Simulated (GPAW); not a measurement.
# YbH3 (Fm-3m) in GPAW: convergence with density grid spacing (A)

Aim: find how far density grid spacing (A) must go before the results for YbH3 settle, at PBE. This setting moves, with any that are tied to it; all else stays.

All numbers are computed with GPAW 26.7.0; they aren't measurements. Logs are shortened: lines on timing, memory, paths and dates and some standing lists are left out, and cuts for length are marked. The log counts tension as positive stress, the text compression.

### Step 1. The crystal as given

The structure is cubic, space group Fm-3m (No. 225). Conventional cell: a = 5.210 Å, b = 5.210 Å, c = 5.210 Å, α = 90.00°, β = 90.00°, γ = 90.00°. Yb (site symmetry m-3m) is surrounded by 8 H at 2.26 Å. Around H (site symmetry m-3m) lie 8 H at 2.26 Å. Around H (site symmetry -43m) lie 4 Yb at 2.26 Å and 4 H at 2.26 Å.

The cell comes from a database or a generator and needn't be the stable form of this composition.

### Step 2. With density grid spacing (A) 0.24

The input, run.py:

```python
from ase import Atoms
from ase.dft.bandgap import bandgap
from ase.io import write
from ase.units import GPa
from gpaw import GPAW, PW

atoms = Atoms(['Yb', 'H', 'H', 'H'],
              cell=[[0.0, 2.604971, 2.604971],
                    [2.604971, 0.0, 2.604971],
                    [2.604971, 2.604971, 0.0]],
              scaled_positions=[[0.0, 0.0, 0.0],
                                [0.5, 0.5, 0.5],
                                [0.25, 0.25, 0.25],
                                [0.75, 0.75, 0.75]],
              pbc=True)
atoms.set_initial_magnetic_moments([1.0, 0.0, 0.0, 0.0])

calc = GPAW(mode=PW(800),
            h=0.24,
            xc='PBE',
            kpts={'size': (7, 7, 7), 'gamma': True},
            occupations={'name': 'fermi-dirac', 'width': 0.05},
            nbands=29,
            convergence={'density': 1e-05, 'energy': 1e-05},
            maxiter=100,
            txt='gpaw.txt')
atoms.calc = calc
energy = atoms.get_potential_energy()
forces = atoms.get_forces()
stress = atoms.get_stress()
calc.write('gs.gpw')
write('result.traj', atoms)
print(f'Energy: {energy:.6f} eV')
print('Forces (eV/A):')
print(forces.round(4))
print('Stress (GPa):', (stress / GPa).round(3))
print('Moments:', calc.get_magnetic_moments().round(3))
print('Fermi level:', round(calc.get_fermi_level(), 4), 'eV')
print(f'Gap: {bandgap(calc)[0]:.4f} eV, direct: {bandgap(calc, direct=True)[0]:.4f} eV')
```

Potentials or basis: GPAW PAW data sets (gpaw-data 1.2.1), pw.

On the command line:

```sh
OMP_NUM_THREADS=1 python run.py
```

It took 36 s on 1 thread of Arm Neoverse V1, shared host; peak memory 0.19 GiB.

What came out:

```yaml
Free_energy: -12.8241 eV
Pressure: -4.5 GPa
Band_gap_on_the_k_mesh: none (metal or under the smearing width)
Net_moment: 0.00 μB per cell
```

### Step 3. With density grid spacing (A) 0.2

run.py: that of step 2 with these lines changed.

```diff
@@ -18,3 +18,3 @@
 calc = GPAW(mode=PW(800),
-            h=0.24,
+            h=0.2,
             xc='PBE',
```

Potentials or basis: GPAW PAW data sets (gpaw-data 1.2.1), pw.

On the command line:

```sh
OMP_NUM_THREADS=1 python run.py
```

It took 42 s on 1 thread of Arm Neoverse V1, shared host; peak memory 0.2 GiB.

What came out:

* Free energy: -12.8228 eV
* Pressure: -4.6 GPa
* Band gap on the k mesh: none (metal or under the smearing width)
* Net moment: 0.00 μB per cell

### Step 4. With density grid spacing (A) 0.17

run.py: that of step 3 with these lines changed.

```diff
@@ -18,3 +18,3 @@
 calc = GPAW(mode=PW(800),
-            h=0.2,
+            h=0.17,
             xc='PBE',
```

On the command line:

```sh
OMP_NUM_THREADS=1 python run.py
```

Wall time 65 s (1 thread of Arm Neoverse V1, shared host); peak memory 0.22 GiB.

Results:

```
Free energy            : -12.8231 eV
Pressure               : -4.6 GPa
Band gap on the k mesh : none (metal or under the smearing width)
Net moment             : 0.00 μB per cell
```

### Step 5. With density grid spacing (A) 0.15

run.py: that of step 4 with these lines changed.

```diff
@@ -18,3 +18,3 @@
 calc = GPAW(mode=PW(800),
-            h=0.17,
+            h=0.15,
             xc='PBE',
```

On the command line:

```sh
OMP_NUM_THREADS=1 python run.py
```

It took 60 s on 1 thread of Arm Neoverse V1, shared host; peak memory 0.22 GiB.

The run converged. Its results:

| Item | Value |
| --- | --- |
| Free energy | -12.8231 eV |
| Pressure | -4.6 GPa |
| Band gap on the k mesh | none (metal or under the smearing width) |
| Net moment | 0.00 μB per cell |

### Step 6. With density grid spacing (A) 0.13

run.py: that of step 5 with these lines changed.

```diff
@@ -18,3 +18,3 @@
 calc = GPAW(mode=PW(800),
-            h=0.15,
+            h=0.13,
             xc='PBE',
```

Potentials or basis: GPAW PAW data sets (gpaw-data 1.2.1), pw.

On the command line:

```sh
OMP_NUM_THREADS=1 python run.py
```

Run time: 1.8 min. Hardware: 1 thread of Arm Neoverse V1, shared host; peak memory 0.26 GiB.

It converged, with:

* Free energy: -12.8230 eV
* Pressure: -4.6 GPa
* Band gap on the k mesh: none (metal or under the smearing width)
* Net moment: 0.00 μB per cell

### Step 7. With density grid spacing (A) 0.11

run.py: that of step 6 with these lines changed.

```diff
@@ -18,3 +18,3 @@
 calc = GPAW(mode=PW(800),
-            h=0.13,
+            h=0.11,
             xc='PBE',
```

On the command line:

```sh
OMP_NUM_THREADS=1 python run.py
```

Wall time 2.7 min (1 thread of Arm Neoverse V1, shared host); peak memory 0.31 GiB.

Results (log left out):

* Free energy: -12.8230 eV
* Pressure: -4.6 GPa
* Band gap on the k mesh: none (metal or under the smearing width)
* Net moment: 0.00 μB per cell

### Step 8. With density grid spacing (A) 0.09

run.py: that of step 7 with these lines changed.

```diff
@@ -18,3 +18,3 @@
 calc = GPAW(mode=PW(800),
-            h=0.11,
+            h=0.09,
             xc='PBE',
```

Potentials or basis: GPAW PAW data sets (gpaw-data 1.2.1), pw.

On the command line:

```sh
OMP_NUM_THREADS=1 python run.py
```

gpaw.txt:

```text
__  _  _
 | _ |_)|_||  |
 |__||  | ||/\| - 26.7.0

Input parameters:
  mode=PW(ecut=800.0),
  convergence={'density': 1e-05, 'energy': 1e-05},
  h=0.09,
  kpts=MonkhorstPack(size=(7, 7, 7), gamma=True),
  maxiter=100,
  nbands=29,
  occupations=Occupations(name='fermi-dirac', width=0.05),
  xc=XC(name='PBE')

Diagonalizing LCAO Hamiltonian
Converting LCAO to pw mode

                   H

               H

           H

       Yb

Atoms  # Å, Bohr magnetons
|   | symbol |        x |        y |        z |    initial magnetic moments |
|---|--------|----------|----------|----------|-----------------------------|
| 0 |     Yb | 0.000000 | 0.000000 | 0.000000 | ( 0.0000,  0.0000,  1.0000) |
| 1 |      H | 2.604971 | 2.604971 | 2.604971 | ( 0.0000,  0.0000,  0.0000) |
| 2 |      H | 1.302485 | 1.302485 | 1.302485 | ( 0.0000,  0.0000,  0.0000) |
| 3 |      H | 3.907456 | 3.907456 | 3.907456 | ( 0.0000,  0.0000,  0.0000) |

Unit cell  # Å
| periodic |        x |        y |        z |  lengths |    angles |
|----------|----------|----------|----------|----------|-----------|
|      yes | 0.000000 | 2.604971 | 2.604971 | 3.683985 | 60.000000 |
|      yes | 2.604971 | 0.000000 | 2.604971 | 3.683985 | 60.000000 |
|      yes | 2.604971 | 2.604971 | 0.000000 | 3.683985 | 60.000000 |

Number of symmetries: 48
Symmetry operations  # r_c * U_cc + t_c -> r_c
|    | kind |            matrix            |
|----|------|------------------------------|
|  0 |  σ   |  1, 0, 0,  1, 0,-1,  1,-1, 0 |
|  1 |  C2  |  1, 0, 0,  1,-1, 0,  1, 0,-1 |
|  2 |  E   |  1, 0, 0,  0, 1, 0,  0, 0, 1 |
|  3 |  σ   |  1, 0, 0,  0, 0, 1,  0, 1, 0 |
|  4 |  C4  |  1, 0,-1,  1, 0, 0,  1,-1, 0 |
|  5 |  S6  |  1, 0,-1,  1,-1, 0,  1, 0, 0 |
|  6 |  σ   |  1, 0,-1,  0, 1,-1,  0, 0,-1 |
|  7 |  C3  |  1, 0,-1,  0, 0,-1,  0, 1,-1 |
|  8 |  S6  |  1,-1, 0,  1, 0, 0,  1, 0,-1 |
|  9 |  C4  |  1,-1, 0,  1, 0,-1,  1, 0, 0 |
| 10 |  C3  |  1,-1, 0,  0,-1, 1,  0,-1, 0 |
| 11 |  σ   |  1,-1, 0,  0,-1, 0,  0,-1, 1 |
[... 176 lines left out ...]
|iter:   6| |  -12.824892 | -3.38 | -2.05 |  +0.1284|
|iter:   7| |  -12.814310 | -3.64 | -2.03 |  +0.0965|
|iter:   8| |  -12.814540 | -4.54 | -2.41 |  +0.0055|
|iter:   9| |  -12.814765 | -5.43 | -2.74 |  -0.0135|
|iter:  10| |  -12.814941 | -4.87 | -2.75 |  -0.0194|
|iter:  11| |  -12.814929c| -6.39 | -3.21 |  -0.0014|
|iter:  12| |  -12.814918c| -7.82c| -4.12 |  +0.0001|
|iter:  13| |  -12.814911c| -8.67c| -4.55 |  +0.0002|
|iter:  14| |  -12.814910c| -7.81c| -5.09c|  -0.0000|

Converged in 14 steps
Energy contributions relative to reference atoms: (reference = -382622.743128)

Energy contributions:
  Kinetic:         -53.770455
  Coulomb:          46.965021
  Zero:              0.673580
  External:          0.000000
  Xc:               -6.674990
  Entropy:          -0.016135
  Spinorbit:         0.000000
  ----------------------------
  Free energy:     -12.822978
  Extrapolated:    -12.814910

dipole moment: (-24.165315, -24.165315, -24.165315)  # |e|*Ang

Total magnetic moment: (0.000000, 0.000000, -0.000006)

Local magnetic moments
|        x |        y |         z |
|----------|----------|-----------|
| 0.000000 | 0.000000 |  0.000002 |  # Yb   0
| 0.000000 | 0.000000 | -0.000007 |  # H    1
| 0.000000 | 0.000000 | -0.000001 |  # H    2
| 0.000000 | 0.000000 | -0.000001 |  # H    3

Fermi level: 6.347
Eigenvalues  # (at kpt = [0.000, 0.000, 0.000])
| band index |      eig [eV] | occ [0-1] |      eig [eV] | occ [0-1] |
|------------|---------------|-----------|---------------|-----------|
|          0 |       -44.563 |     1.000 |       -44.563 |     1.000 |
|        ... |               |           |               |           |
|          4 |        -2.101 |     1.000 |        -2.101 |     1.000 |
|          5 |         4.966 |     1.000 |         4.966 |     1.000 |
|          6 |         5.891 |     1.000 |         5.891 |     1.000 |
|          7 |         5.891 |     1.000 |         5.891 |     1.000 |
|          8 |         5.891 |     1.000 |         5.891 |     1.000 |
|          9 |         6.078 |     0.995 |         6.078 |     0.995 |
[... 8 lines left out ...]
|         18 |        12.366 |     0.000 |        12.366 |     0.000 |
|         19 |        17.965 |     0.000 |        17.965 |     0.000 |
|        ... |               |           |               |           |
|         28 |        28.103 |     0.000 |        28.103 |     0.000 |

No gap
No difference between direct/indirect transitions

Forces  # eV/Ang
|        x |        y |        z |
|----------|----------|----------|
|  0.00000 | -0.00000 | -0.00000 |  # Yb   0
|  0.00000 |  0.00000 |  0.00000 |  # H    1
|  0.00000 |  0.00000 |  0.00000 |  # H    2
| -0.00000 |  0.00000 | -0.00000 |  # H    3

Stress tensor  # eV/Ang^3
|         x |         y |         z |
|-----------|-----------|-----------|
|  0.028742 |  0.000000 | -0.000000 |
|  0.000000 |  0.028742 | -0.000000 |
| -0.000000 | -0.000000 |  0.028742 |

# Writing to gs.gpw (mode='')
```

stdout:

```text
Energy: -12.814910 eV
Forces (eV/A):
[[ 0. -0. -0.]
 [ 0.  0.  0.]
 [ 0.  0.  0.]
 [-0.  0. -0.]]
Stress (GPa): [ 4.605  4.605  4.605 -0.    -0.     0.   ]
Moments: [ 0. -0. -0. -0.]
Fermi level: 6.3472 eV
Gap: 0.0000 eV, direct: 0.0000 eV
```

Wall time 4.1 min (1 thread of Arm Neoverse V1, shared host); peak memory 0.41 GiB.

What came out:

| Property | Result |
| --- | --- |
| Free energy | -12.8230 eV |
| Pressure | -4.6 GPa |
| Band gap on the k mesh | none (metal or under the smearing width) |
| Net moment | 0.00 μB per cell |

### Step 9. Result

```tsv
density grid spacing (A)	energy less the tightest run, at zero smearing (meV/atom)	pressure (GPa)	SCF cycles	CPU time (s)	peak memory (GiB)
0.24	-0.28	-4.52	14	36	0.19
0.2	0.03	-4.60	14	42	0.2
0.17	-0.03	-4.60	14	65	0.22
0.15	-0.03	-4.60	14	60	0.22
0.13	-0.01	-4.60	14	110	0.26
0.11	0.00	-4.60	14	160	0.31
0.09	0.00	-4.60	14	250	0.41
```

Against the tightest run, the energy stays within 1 meV/atom from 0.24 on; the pressure stays within 0.1 GPa from 0.24 on. The tightest run that finished is the yardstick and may itself not be fully converged.

Caveats: one-centre terms of the f shell are cut off; spin-orbit coupling is left out, which moves the levels of the heavy elements; without U or exact exchange the f levels are misplaced, which can close gaps and shift moments and volumes.
